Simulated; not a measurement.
# Cr3Fe: magnetic order and moments

Aim, for Cr3Fe: make a base run at the listed cell, then find which magnetic order is lowest.

Method: DFT PBE, scalar-relativistic, plane waves, PAW.

### Step 1. The starting structure

Symmetry: I4/mmm, No. 139, tetragonal system. The conventional cell has a = 3.386 Å, b = 3.386 Å, c = 8.072 Å, α = 90.00°, β = 90.00°, γ = 90.00°. Around Cr (site symmetry 4/mmm) lie 4 Fe at 2.39 Å and 8 Cr at 2.63 Å. Around Cr (site symmetry -4m2) lie 8 Cr at 2.39 to 2.63 Å and 4 Fe at 2.63 Å. Around Fe (site symmetry 4/mmm) lie 12 Cr at 2.39 to 2.63 Å.

Structure file:

```xyz
4
Lattice="-1.6931 1.6931 4.0361 1.6931 -1.6931 4.0361 1.6931 1.6931 -4.0361" Properties=species:S:1:pos:R:3 pbc="T T T"
Cr    0.0000    0.0000    4.0361
Cr    0.0000    1.6931    2.0180
Cr    1.6931    0.0000    2.0180
Fe    0.0000    0.0000    0.0000
```

The structure comes from the Materials Project (structure only); it is used as listed.

### Step 2. Quick check of gap, pressure and forces

Input file input.yaml:

```yaml
crystal:
  lattice:
    - [-1.69306715, 1.69306715, 4.03605746]
    - [1.69306715, -1.69306715, 4.03605746]
    - [1.69306715, 1.69306715, -4.03605746]
  atoms:
    - { symbol: Cr, position: [0.5, 0.5, 0.0] }
    - { symbol: Cr, position: [0.75, 0.25, 0.5] }
    - { symbol: Cr, position: [0.25, 0.75, 0.5] }
    - { symbol: Fe, position: [0.0, 0.0, 0.0], spin: 4.0 }
basis:
  ecutwfc: 420
kpoints:
  mp_grid: { grid: [8, 8, 8] }
hamiltonian:
  xc: pbe
scf:
  occupations: { method: gaussian, width: 0.1 }
output:
  forces: true
  stress: true
  eigenvalues: true
  populations: true
magnetization:
  spin_polarized: true
```

On the command line:

```console
dft run input.yaml --threads 1 --pin off --max-ram 2560MiB --backend cpu --events-out ev --progress --plain --runs-dir out
```

Log, shortened:

```text
[...]
SCF converged after 15 iterations
Magnetization: 2.0665 μB (30.0332 up, 27.9668 down)
Absolute magnetization: 2.2077 μB (∫|ρ↑−ρ↓|, with the PAW one-centre terms)
Spin contamination: 0.1493 ħ² per cell (⟨S²⟩ above its minimum at these occupations)
Per-site moments (μB) at R_I (Å): [(0.2637274695571241, 0.987672891784575), (0.11376771188659116, 0.987672891784575), (0.11376771188659127, 0.987672891784575), (1.5163154298408832, 0.987672891784575)]
Free energy (F): -14612.653287 eV
[...]
E sigma→0 (E₀):  -14612.641241 eV
Entropy (-TS):   -0.024091 eV (-6.023 meV/atom)
Fermi energy:    19.104942 eV
[...]
--- Forces (eV/Å), atoms counted from 1 ---
  atom   1  Cr     0.00000000     0.00000000    -0.00000000
  atom   2  Cr     0.00000000    -0.00000000     0.00000000
  atom   3  Cr     0.00000000     0.00000000     0.00000000
  atom   4  Fe    -0.00000000     0.00000000    -0.00000000
[...]
--- Stress (GPa, compression-positive) ---
        2.538693      -0.000000       0.000000
       -0.000000       2.538693      -0.000000
        0.000000      -0.000000      -3.868790
  P = ⅓ Tr σ = 0.4029 GPa (4.029 kbar)
--- Band table (eV; the first three rows and the last of 118) ---
[...]
--- Löwdin populations: 4 sites ---
  site symbol       q [e]    m [muB]
     0     Cr     13.9240     0.2876
     1     Cr     13.9512     0.1212
     2     Cr     13.9512     0.1212
     3     Fe     15.6834     1.5471
  spilling = 0.008452 (of n_electrons = 58.000000)
```

Wall time 29 s (1 thread of Arm Neoverse V1, shared host); peak memory 0.51 GiB.

Per atom:

| atom | moment in the atom's sphere (μB) | Löwdin electrons |
| --- | --- | --- |
| Cr1 | 0.26 | 13.92 |
| Cr2 | 0.11 | 13.95 |
| Cr3 | 0.11 | 13.95 |
| Fe4 | 1.52 | 15.68 |

The Löwdin counts miss 0.49 of the 58 electrons, which the atomic orbitals do not span, so they are no charges.

The probe gives pressure 0.4 GPa, largest force 0.00 eV/Å, gap on this mesh none (metal). The gap decides the next run's mesh: 18×18×18 points.

### Step 3. Base run on a denser mesh

Input file input.yaml:

```yaml
crystal:
  lattice:
    - [-1.69306715, 1.69306715, 4.03605746]
    - [1.69306715, -1.69306715, 4.03605746]
    - [1.69306715, 1.69306715, -4.03605746]
  atoms:
    - { symbol: Cr, position: [0.5, 0.5, 0.0], spin: 0.29 }
    - { symbol: Cr, position: [0.75, 0.25, 0.5], spin: 0.13 }
    - { symbol: Cr, position: [0.25, 0.75, 0.5], spin: 0.13 }
    - { symbol: Fe, position: [0.0, 0.0, 0.0], spin: 1.67 }
basis:
  ecutwfc: 420
kpoints:
  mp_grid: { grid: [18, 18, 18] }
hamiltonian:
  xc: pbe
scf:
  occupations: { method: gaussian, width: 0.1 }
output:
  forces: true
  stress: true
  eigenvalues: true
  populations: true
magnetization:
  spin_polarized: true
```

On the command line:

```console
dft run input.yaml --threads 1 --pin off --max-ram 2560MiB --backend cpu --events-out ev --progress --plain --runs-dir out
```

Log:

```text
Warning: RAYON_NUM_THREADS=1 ignored (pool sized by the plan → 1); use --threads N
Engine: dft, aarch64-unknown-linux-gnu
Pseudopotentials: kind: paw
Pseudopotential: Cr, paw, valence charge 14, recommended cutoff 420 eV (normal), Cr.paw
Pseudopotential: Fe, paw, valence charge 16, recommended cutoff 420 eV (normal), Fe.paw
Functional definition: PBE
  parameter kappa = 0.804
  parameter beta = 0.06672455060314922
  exchange = pbe_x(kappa = kappa, mu = beta*pi^2/3)
  correlation = pbe_c(beta = beta)
Crystal: 4 atoms, lattice volume = 46.277 Å³
Basis set: ecut = 420 eV, 901 PW (Γ), exchange–correlation on 64×64×64 points (8 copies of the dense FFT grid, shifted against one another)
Bands: 37, of which v1, the nominal top of the filled ones, is band 29 counted from 1 (28 counted from 0)
Symmetry: 16 space group operations
Space group: I4/mmm (ITA 139), of the structure as read, at distance tolerance 3.6e-5 Å
Magnetic group: BNS 139.531 (UNI 1191), of the structure as read, at distance tolerance 3.6e-5 Å
k-points: 480 of 5832
Non-local potential: Cr, projectors of the file, l = 0: 3, l = 1: 2, l = 2: 3, l = 3: 1
Non-local potential: Fe, projectors of the file, l = 0: 3, l = 1: 2, l = 2: 3, l = 3: 1
PAW form: soft (Blöchl's): semilocal exchange-correlation on the pseudo side does not see the compensation charge
PAW one-centre angular grid: Cr, 590 points (default); XC on 64 Gauss nodes
PAW one-centre angular grid: Fe, 590 points (default); XC on 64 Gauss nodes
Initial density: superposition of atomic densities (chi_scale 0.1, normalization cell)
Starting moments: Σ|m| = 2.22 μB on 4 of 4 sites
Initial wavefunctions: pseudopotential atomic-orbital guess
Functional: x = pbe(κ = 0.804, μ = 0.2195149727645171), c = pbe(β = 0.06672455060314922)
SCF iter   1: F=—  HF=-14619.230054 eV  |F-HF|=—  |Δ(HF+E_count)|=         —  Δρ=1.33e-1 (↑1.33e-1 ↓1.13e-1)  dr2=2.26e1  dr2_m=7.63e-1  M=0.951 μB ∫|m|=1.046 μB  β_m=0.30  ethr=3.10e-3  ⟨swp⟩=3.3  Hψ=107544  notcnv=0
Mixer restart at iter 1: flushing history
preconditioner: auto → Kerker (q_TF=auto, 2.833 Å⁻¹)  [metal: Δε(μ)=0.002 eV  Ē_g=4.546 eV  σ=0.100 eV  W_gap=0.01  n_scr=14 (ndim 8)  ℏωp=27.8 eV  f_vac=0.000  D(μ)=5.45/eV (n_scr^D=76)]
spin=Collinear: Kerker preconditioning applied to the charge; magnetization (m = ρ↑ − ρ↓) channel mixes plain (no charge-response kernel on spin).
SCF iter   2: F=—  HF=-14613.962697 eV  |F-HF|=—  |Δ(HF+E_count)|=    5.27e0  Δρ=6.59e-2 (↑6.59e-2 ↓6.06e-2)  dr2=7.18e0  dr2_m=1.25e-1  M=1.253 μB ∫|m|=1.344 μB  β_m=0.44  ethr=3.10e-3  ⟨swp⟩=3.0  Hψ=75335  notcnv=0  defer=1653
SCF iter   3: F=—  HF=-14612.556420 eV  |F-HF|=—  |Δ(HF+E_count)|=    1.41e0  Δρ=1.82e-2 (↑1.74e-2 ↓1.82e-2)  dr2=3.70e-1  dr2_m=1.03e-2  M=1.540 μB ∫|m|=1.616 μB  β_m=0.65  ethr=3.10e-3  ⟨swp⟩=2.7  Hψ=70913  notcnv=0  defer=1552
SCF iter   4: F=—  HF=-14612.656227 eV  |F-HF|=—  |Δ(HF+E_count)|=   9.98e-2  Δρ=1.83e-2 (↑1.83e-2 ↓6.92e-3)  dr2=2.33e-1  dr2_m=3.44e-2  M=1.742 μB ∫|m|=1.814 μB  β_m=0.56  ethr=6.38e-4  ⟨swp⟩=3.2  Hψ=73264  notcnv=0  defer=1505
SCF iter   5: F=—  HF=-14612.621245 eV  |F-HF|=—  |Δ(HF+E_count)|=   3.50e-2  Δρ=8.82e-3 (↑6.05e-3 ↓8.82e-3)  dr2=1.65e-2  dr2_m=1.66e-2  M=1.784 μB ∫|m|=1.863 μB  β_m=0.78  ethr=4.02e-4  ⟨swp⟩=2.5  Hψ=55081  notcnv=0  defer=1505
SCF iter   6: F=—  HF=-14612.652642 eV  |F-HF|=—  |Δ(HF+E_count)|=   3.14e-2  Δρ=8.48e-3 (↑8.48e-3 ↓8.22e-3)  dr2=1.45e-2  dr2_m=2.49e-2  M=1.909 μB ∫|m|=1.997 μB  β_m=0.78  ethr=2.84e-5  ⟨swp⟩=2.0  Hψ=70572  notcnv=0  defer=1491
SCF iter   7: F=—  HF=-14612.657876 eV  |F-HF|=—  |Δ(HF+E_count)|=   5.23e-3  Δρ=7.67e-3 (↑7.67e-3 ↓3.83e-3)  dr2=2.39e-2  dr2_m=8.70e-3  M=1.989 μB ∫|m|=2.097 μB  β_m=0.87  ethr=2.50e-5  ⟨swp⟩=2.2  Hψ=69288  notcnv=0  defer=1493
SCF iter   8: F=—  HF=-14612.656136 eV  |F-HF|=—  |Δ(HF+E_count)|=   1.74e-3  Δρ=4.31e-3 (↑4.31e-3 ↓3.32e-3)  dr2=2.42e-2  dr2_m=1.72e-4  M=2.046 μB ∫|m|=2.172 μB  β_m=0.88  ethr=2.50e-5  ⟨swp⟩=2.0  Hψ=57483  notcnv=0  defer=1503
SCF iter   9: F=—  HF=-14612.656213 eV  |F-HF|=—  |Δ(HF+E_count)|=   7.68e-5  Δρ=1.17e-3 (↑1.17e-3 ↓5.15e-4)  dr2=1.07e-3  dr2_m=7.33e-5  M=2.026 μB ∫|m|=2.151 μB  β_m=0.69  ethr=2.50e-5  ⟨swp⟩=2.0  Hψ=54203  notcnv=0  defer=1499
SCF iter  10: F=—  HF=-14612.656123 eV  |F-HF|=—  |Δ(HF+E_count)|=   8.97e-5  Δρ=5.85e-4 (↑2.25e-4 ↓5.85e-4)  dr2=6.31e-5  dr2_m=6.39e-5  M=2.024 μB ∫|m|=2.149 μB  β_m=0.84  ethr=1.84e-6  ⟨swp⟩=2.0  Hψ=52751  notcnv=0  defer=1487
SCF iter  11: F=—  HF=-14612.656145 eV  |F-HF|=—  |Δ(HF+E_count)|=   2.17e-5  Δρ=3.75e-4 (↑1.82e-4 ↓3.75e-4)  dr2=1.07e-4  dr2_m=7.88e-6  M=2.026 μB ∫|m|=2.153 μB  β_m=0.92  ethr=1.09e-7  ⟨swp⟩=2.0  Hψ=47720  notcnv=0  defer=1485
SCF iter  12: F=—  HF=-14612.656153 eV  |F-HF|=—  |Δ(HF+E_count)|=   8.57e-6  Δρ=5.57e-5 (↑5.57e-5 ↓5.36e-5)  dr2=3.37e-6  dr2_m=4.68e-7  M=2.027 μB ∫|m|=2.155 μB  β_m=0.96  ethr=1.09e-7  ⟨swp⟩=2.0  Hψ=52256  notcnv=0  defer=1487
SCF iter  13: F=—  HF=-14612.656154 eV  |F-HF|=—  |Δ(HF+E_count)|=   8.72e-8  Δρ=5.45e-5 (↑5.45e-5 ↓4.88e-5)  dr2=4.28e-6  dr2_m=3.97e-8  M=2.027 μB ∫|m|=2.155 μB  β_m=0.96  ethr=5.82e-9  ⟨swp⟩=2.0  Hψ=63767  notcnv=0  defer=1487
SCF iter  14: F=—  HF=-14612.656154 eV  |F-HF|=—  |Δ(HF+E_count)|=   2.40e-8  Δρ=9.73e-6 (↑9.73e-6 ↓8.72e-6)  dr2=6.07e-8  dr2_m=2.09e-8  M=2.027 μB ∫|m|=2.155 μB  β_m=0.98  ethr=5.82e-9  ⟨swp⟩=2.0  Hψ=47060  notcnv=0  defer=1487
SCF iter  15: F=—  HF=-14612.656154 eV  |F-HF|=—  |Δ(HF+E_count)|=   7.72e-9  Δρ=5.00e-6 (↑5.00e-6 ↓3.56e-6)  dr2=1.04e-8  dr2_m=5.82e-9  M=2.027 μB ∫|m|=2.155 μB  β_m=0.90  ethr=1.05e-10  ⟨swp⟩=2.0  Hψ=54559  notcnv=0  defer=1487
SCF iter  16: F=-14612.656153 eV  HF=-14612.656154 eV  |F-HF|=4.77e-8  |Δ(HF+E_count)|=   3.94e-9  Δρ=4.63e-6 (↑4.63e-6 ↓4.36e-6)  dr2=4.97e-8  dr2_m=4.61e-10  M=2.027 μB ∫|m|=2.155 μB  ethr=1.79e-11  ⟨swp⟩=6.4  Hψ=118084  notcnv=0
SCF 1 converged in 16 iterations: F = -14612.656153 eV  dr2 = 4.97e-8
SCF converged after 16 iterations
Magnetization: 2.0265 μB (30.0133 up, 27.9867 down)
Absolute magnetization: 2.1764 μB (∫|ρ↑−ρ↓|, with the PAW one-centre terms)
Spin contamination: 0.1514 ħ² per cell (⟨S²⟩ above its minimum at these occupations)
Per-site moments (μB) at R_I (Å): [(0.26505375872388953, 0.987672891784575), (0.10073494953975054, 0.987672891784575), (0.10073494953975068, 0.987672891784575), (1.5091367639879276, 0.987672891784575)]
Free energy (F): -14612.656153 eV
Harris-Foulkes:  -14612.656154 eV  (|F-HF|=4.77e-8)
Internal energy: -14612.632897 eV  (E = F + TS)
E sigma→0 (E₀):  -14612.644525 eV
Entropy (-TS):   -0.023256 eV (-5.814 meV/atom)
Fermi energy:    19.100946 eV
--- Per-component energies (eV) ---
  E_band       = -649.984412
  E_kinetic    = 1383.127902
  E_local      = -5662.245551  (includes V_loc(G=0)·N_el)
  E_nonlocal   = 451.809256
  E_hartree    = 2440.632739
  E_xc         = -538.890821
  E_vxc        = -689.019260  (∫ρ·V_xc dr)
  E_paw        = -4949.563028  (= ΣΔE_a)
  E_vpaw       = -1014.923260  (= ΣTr[D̂ρ^β])
  E_aug_tail   = 0.001969  (compensation charges beyond the density's cutoff)
  E_ewald      = -7737.505363
  E_smearing   = -0.023256  (= −TS)
  E_closure    = -0.000000  (closes the sum)
  Σ components = -14612.656153   (vs F -14612.656153, Δ=0.00e0)
--- Forces (eV/Å), atoms counted from 1 ---
  atom   1  Cr     0.00000000     0.00000000    -0.00000000
  atom   2  Cr     0.00000000     0.00000000     0.00000000
  atom   3  Cr     0.00000000    -0.00000000     0.00000000
  atom   4  Fe    -0.00000000     0.00000000    -0.00000000
  max |Σ_I F_I| component: 8.67e-19 eV/Å
--- Stress (GPa, compression-positive) ---
        2.294711       0.000000       0.000000
        0.000000       2.294711      -0.000000
        0.000000       0.000000      -3.491947
  P = ⅓ Tr σ = 0.3658 GPa (3.658 kbar)
--- Band table (eV; the first three rows and the last of 960) ---
  k-point 0 ↑: bands = ["-68.8260", "-52.7232", "-52.6047", "-52.4128", "-34.8920", "-34.8920", "-34.8524", "-24.2537", "-24.2429", "-24.2429", "-24.0355", "-24.0355", "-23.8003", "-23.7295", "-23.5317", "-23.5317", "11.0229", "14.4568", "14.8141", "15.2573", "15.3493", "16.5121", "16.5121", "16.9969", "17.3218", "17.3218", "18.0406", "18.5718", "18.5718", "19.3895", "19.8742", "19.8743", "19.8962", "21.0837", "21.0837", "21.2552", "21.3224"]
  k-point 1 ↑: bands = ["-68.8259", "-52.7208", "-52.6034", "-52.4164", "-34.8923", "-34.8917", "-34.8523", "-24.2714", "-24.2243", "-24.2202", "-24.0401", "-24.0375", "-23.7988", "-23.7310", "-23.5572", "-23.5297", "11.1173", "14.5248", "14.8704", "15.3238", "15.3974", "16.4490", "16.5521", "17.0422", "17.1872", "17.3785", "18.0906", "18.4980", "18.5749", "19.4283", "19.4942", "19.8306", "19.8946", "21.0715", "21.1450", "21.2601", "21.5719"]
  k-point 2 ↑: bands = ["-68.8258", "-52.7140", "-52.5994", "-52.4269", "-34.8932", "-34.8911", "-34.8521", "-24.2950", "-24.1979", "-24.1546", "-24.0530", "-24.0429", "-23.7947", "-23.7356", "-23.6303", "-23.5240", "11.3954", "14.7144", "15.0370", "15.5213", "15.5424", "16.2710", "16.6593", "16.8492", "17.1892", "17.5439", "18.1812", "18.2924", "18.5944", "18.8752", "19.4959", "19.7084", "19.9126", "20.8823", "21.0254", "21.0850", "21.9389"]
  k-point 479 ↓: bands = ["-67.0764", "-52.5379", "-52.3705", "-52.2933", "-33.2083", "-33.2083", "-33.0954", "-24.1441", "-24.1441", "-23.9115", "-23.7600", "-23.7600", "-23.7140", "-23.5854", "-23.4051", "-23.4051", "13.2935", "13.5565", "14.6945", "14.8846", "15.7527", "15.7527", "16.3829", "16.4646", "17.9222", "17.9454", "19.9954", "19.9954", "20.3040", "20.3040", "20.8912", "20.9236", "21.0303", "21.0303", "21.2683", "21.4880", "21.7641"]
--- Löwdin populations: 4 sites ---
  site symbol       q [e]    m [muB]
     0     Cr     13.9255     0.2888
     1     Cr     13.9505     0.1063
     2     Cr     13.9505     0.1063
     3     Fe     15.6840     1.5402
  spilling = 0.008438 (of n_electrons = 58.000000)
```

Run time: 3.9 min. Hardware: 1 thread of Arm Neoverse V1, shared host; peak memory 1.3 GiB.

By site:

```
atom  moment in the atom's sphere (μB)  Löwdin electrons
 Cr1                              0.27             13.93
 Cr2                              0.10             13.95
 Cr3                              0.10             13.95
 Fe4                              1.51             15.68
```

The Löwdin counts miss 0.49 of the 58 electrons, which the atomic orbitals do not span, so they are no charges.

Read-out: -3653.1611 eV/atom at zero smearing, pressure 0.37 GPa and no gap on the mesh. Site moments in spheres: Cr +0.27, Cr +0.10 (×2), Fe +1.51 μB; cell moment 2.03 μB.

### Step 4. Magnetic start: no spin polarisation

Input file input.yaml:

```yaml
crystal:
  lattice:
    - [-1.69306715, 1.69306715, 4.03605746]
    - [1.69306715, -1.69306715, 4.03605746]
    - [1.69306715, 1.69306715, -4.03605746]
  atoms:
    - { symbol: Cr, position: [0.5, 0.5, 0.0] }
    - { symbol: Cr, position: [0.75, 0.25, 0.5] }
    - { symbol: Cr, position: [0.25, 0.75, 0.5] }
    - { symbol: Fe, position: [0.0, 0.0, 0.0] }
basis:
  ecutwfc: 420
kpoints:
  mp_grid: { grid: [18, 18, 18] }
hamiltonian:
  xc: pbe
scf:
  occupations: { method: gaussian, width: 0.1 }
  lower_state_search: "off"
output:
  forces: true
  stress: true
  eigenvalues: true
```

On the command line:

```console
dft run input.yaml --threads 1 --pin off --max-ram 2560MiB --backend cpu --events-out ev --progress --plain --runs-dir out
```

Log, shortened:

```text
Warning: RAYON_NUM_THREADS=1 ignored (pool sized by the plan → 1); use --threads N
[...]
[... 4 set-up lines as earlier in the session ...]
[...]
Crystal: 4 atoms, lattice volume = 46.277 Å³
[...]
--- Forces (eV/Å), atoms counted from 1 ---
  atom   1  Cr     0.00000000     0.00000000    -0.00000000
  atom   2  Cr     0.00000000    -0.00000000     0.00000000
  atom   3  Cr     0.00000000    -0.00000000     0.00000000
  atom   4  Fe    -0.00000000     0.00000000     0.00000000
[...]
--- Stress (GPa, compression-positive) ---
       -0.110906       0.000000       0.000000
        0.000000      -0.110906       0.000000
        0.000000       0.000000      -7.679663
  P = ⅓ Tr σ = -2.6338 GPa (-26.338 kbar)
--- Band table (eV; the first three rows and the last of 480) ---
[...]
```

Wall time 48 s (1 thread of Arm Neoverse V1, shared host); peak memory 0.79 GiB.

This run gives -3653.1464 eV/atom at zero smearing, pressure -2.63 GPa and no gap on the mesh.

(Part 1 of 4 ends here.)
